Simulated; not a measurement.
**Molecular dynamics of NaBe$_{4}$SbO$_{7}$**

Input file:

```yaml
crystal:
  lattice:
    - [5.47, 0.0, 0.0]
    - [-2.735, 4.737159, 0.0]
    - [0.0, 0.0, 8.92]
  atoms:
    - { symbol: Na, position: [0.3333333, 0.6666667, 0.625] }
    - { symbol: Na, position: [0.6666667, 0.3333333, 0.125] }
    - { symbol: Be, position: [0.0, 0.0, 0.0625] }
    - { symbol: Be, position: [0.0, 0.0, 0.5625] }
    - { symbol: Be, position: [0.16667, 0.83333, 0.3125] }
    - { symbol: Be, position: [0.33334, 0.16667, 0.8125] }
    - { symbol: Be, position: [0.16667, 0.33334, 0.3125] }
    - { symbol: Be, position: [0.83333, 0.16667, 0.8125] }
    - { symbol: Be, position: [0.66666, 0.83333, 0.3125] }
    - { symbol: Be, position: [0.83333, 0.66666, 0.8125] }
    - { symbol: Sb, position: [0.3333333, 0.6666667, 0.0] }
    - { symbol: Sb, position: [0.6666667, 0.3333333, 0.5] }
    - { symbol: O, position: [0.0, 0.0, 0.375] }
    - { symbol: O, position: [0.0, 0.0, 0.875] }
    - { symbol: O, position: [0.5, 0.5, 0.375] }
    - { symbol: O, position: [0.0, 0.5, 0.875] }
    - { symbol: O, position: [0.5, 0.0, 0.375] }
    - { symbol: O, position: [0.5, 0.5, 0.875] }
    - { symbol: O, position: [0.0, 0.5, 0.375] }
    - { symbol: O, position: [0.5, 0.0, 0.875] }
    - { symbol: O, position: [0.16667, 0.83333, 0.125] }
    - { symbol: O, position: [0.33334, 0.16667, 0.625] }
    - { symbol: O, position: [0.16667, 0.33334, 0.125] }
    - { symbol: O, position: [0.83333, 0.16667, 0.625] }
    - { symbol: O, position: [0.66666, 0.83333, 0.125] }
    - { symbol: O, position: [0.83333, 0.66666, 0.625] }
basis:
  ecutwfc: 420.0
kpoints:
  mp_grid: { grid: [2, 2, 1] }
hamiltonian:
  xc: pbe
scf:
  occupations: { method: fermi_dirac, width: 0.05 }
  lower_state_search: "off"
md:
  timestep: 1
  n_steps: 340
  ensemble: nvt_langevin
  temperature: 1500.0
  initial_velocities: maxwell_boltzmann
  seed: 403688
  friction: 0.005
```

Command:

```bash
$ dft run input.yaml --threads 1 --pin off --max-ram 3072MiB --backend cpu --events-out ev --progress --plain --runs-dir out
```

It starts from an unrelaxed structure (largest force component 1.84 eV/Å).

Output, in part (step lines):

```
md step     0: t =     0.00 fs  T =  1442.3 K  F+E_penalty+E_count = -24652.32823762 eV  E_kin = 4.847250 eV  (6 SCF iters)
md step     1: t =     1.00 fs  T =  1457.8 K  F+E_penalty+E_count = -24652.27460927 eV  E_kin = 4.899201 eV  (7 SCF iters)
md step     2: t =     2.00 fs  T =  1381.6 K  F+E_penalty+E_count = -24652.15865894 eV  E_kin = 4.643137 eV  (7 SCF iters)
md step     3: t =     3.00 fs  T =  1363.9 K  F+E_penalty+E_count = -24651.97826934 eV  E_kin = 4.583637 eV  (7 SCF iters)
md step     4: t =     4.00 fs  T =  1236.2 K  F+E_penalty+E_count = -24651.74166690 eV  E_kin = 4.154421 eV  (7 SCF iters)
md step     5: t =     5.00 fs  T =  1132.1 K  F+E_penalty+E_count = -24651.45962324 eV  E_kin = 3.804844 eV  (4 SCF iters)
md step     6: t =     6.00 fs  T =  1061.2 K  F+E_penalty+E_count = -24651.13813556 eV  E_kin = 3.566443 eV  (4 SCF iters)
md step     7: t =     7.00 fs  T =   943.5 K  F+E_penalty+E_count = -24650.79958052 eV  E_kin = 3.170902 eV  (5 SCF iters)
[... lines left out ...]
md step   340: t =   340.00 fs  T =  1801.4 K  F+E_penalty+E_count = -24648.66457140 eV  E_kin = 6.054104 eV  (9 SCF iters)
```

The steps, from the saved trajectory:

| time (fs) | T (K) | potential energy less start (eV) |
| --- | --- | --- |
| 0.0 | 1442 | 0.000 |
| 11.0 | 697 | 2.437 |
| 22.0 | 1011 | 1.614 |
| 33.0 | 833 | 2.748 |
| 44.0 | 877 | 3.090 |
| 55.0 | 1254 | 2.323 |
| 66.0 | 724 | 3.868 |
| 77.0 | 1167 | 2.466 |
| 88.0 | 1010 | 3.068 |
| 99.0 | 1329 | 2.234 |
| 110.0 | 1049 | 3.600 |
| 121.0 | 1186 | 3.168 |
| 132.0 | 1447 | 2.613 |
| 143.0 | 1197 | 3.904 |
| 154.0 | 1582 | 3.188 |
| 165.0 | 1200 | 4.454 |
| 176.0 | 1335 | 4.108 |
| 187.0 | 1465 | 3.765 |
| 198.0 | 1565 | 3.863 |
| 209.0 | 1600 | 3.878 |
| 220.0 | 1358 | 4.242 |
| 231.0 | 1477 | 4.018 |
| 242.0 | 1523 | 4.383 |
| 253.0 | 1678 | 4.166 |
| 264.0 | 1878 | 4.064 |
| 275.0 | 1717 | 4.141 |
| 286.0 | 1702 | 4.515 |
| 297.0 | 1784 | 4.633 |
| 308.0 | 1911 | 4.618 |
| 319.0 | 1980 | 4.346 |
| 330.0 | 1765 | 4.314 |

All steps were run. The mean temperature of the second half is 11 % above the set value. A run of 0.34 ps of so small a system gives no equilibrium averages. Limits of this set-up: coarse k mesh.

Mean squared displacements from the first frame to the last, about the centre of mass: Na 0.16 Å², Be 0.03 Å², Sb 0.02 Å², O 0.04 Å².

Last frame:

```xyz
26
Lattice="5.4700 0.0000 0.0000 -2.7350 4.7372 0.0000 0.0000 0.0000 8.9200" Properties=species:S:1:pos:R:3
Na 0.040 3.080 4.921
Na 3.192 2.024 0.727
Be 0.137 0.316 -0.054
Be 0.152 0.381 4.492
Be -1.307 4.051 2.358
Be 1.439 1.010 6.773
Be 0.237 1.777 2.164
Be 4.196 0.957 6.609
Be 1.593 4.378 2.110
Be 3.102 3.391 6.692
Sb 0.147 3.647 -0.643
Sb 2.815 1.874 3.964
O 0.166 0.375 2.853
O 0.115 0.232 7.154
O 1.586 2.574 2.486
O -1.103 2.730 7.050
O 2.920 0.288 2.750
O 1.657 2.645 7.071
O -1.038 2.582 3.012
O 2.901 0.475 7.163
O -1.235 4.193 0.534
O 1.361 0.881 4.975
O -0.061 1.827 0.573
O 4.219 1.243 5.205
O 1.627 4.324 0.628
O 2.735 3.585 5.068
```

Time of the run: 7.8 min on 1 thread of AMD EPYC 9R45 96-Core Processor (Zen 5), on a shared host, peak memory 0.7 GiB.
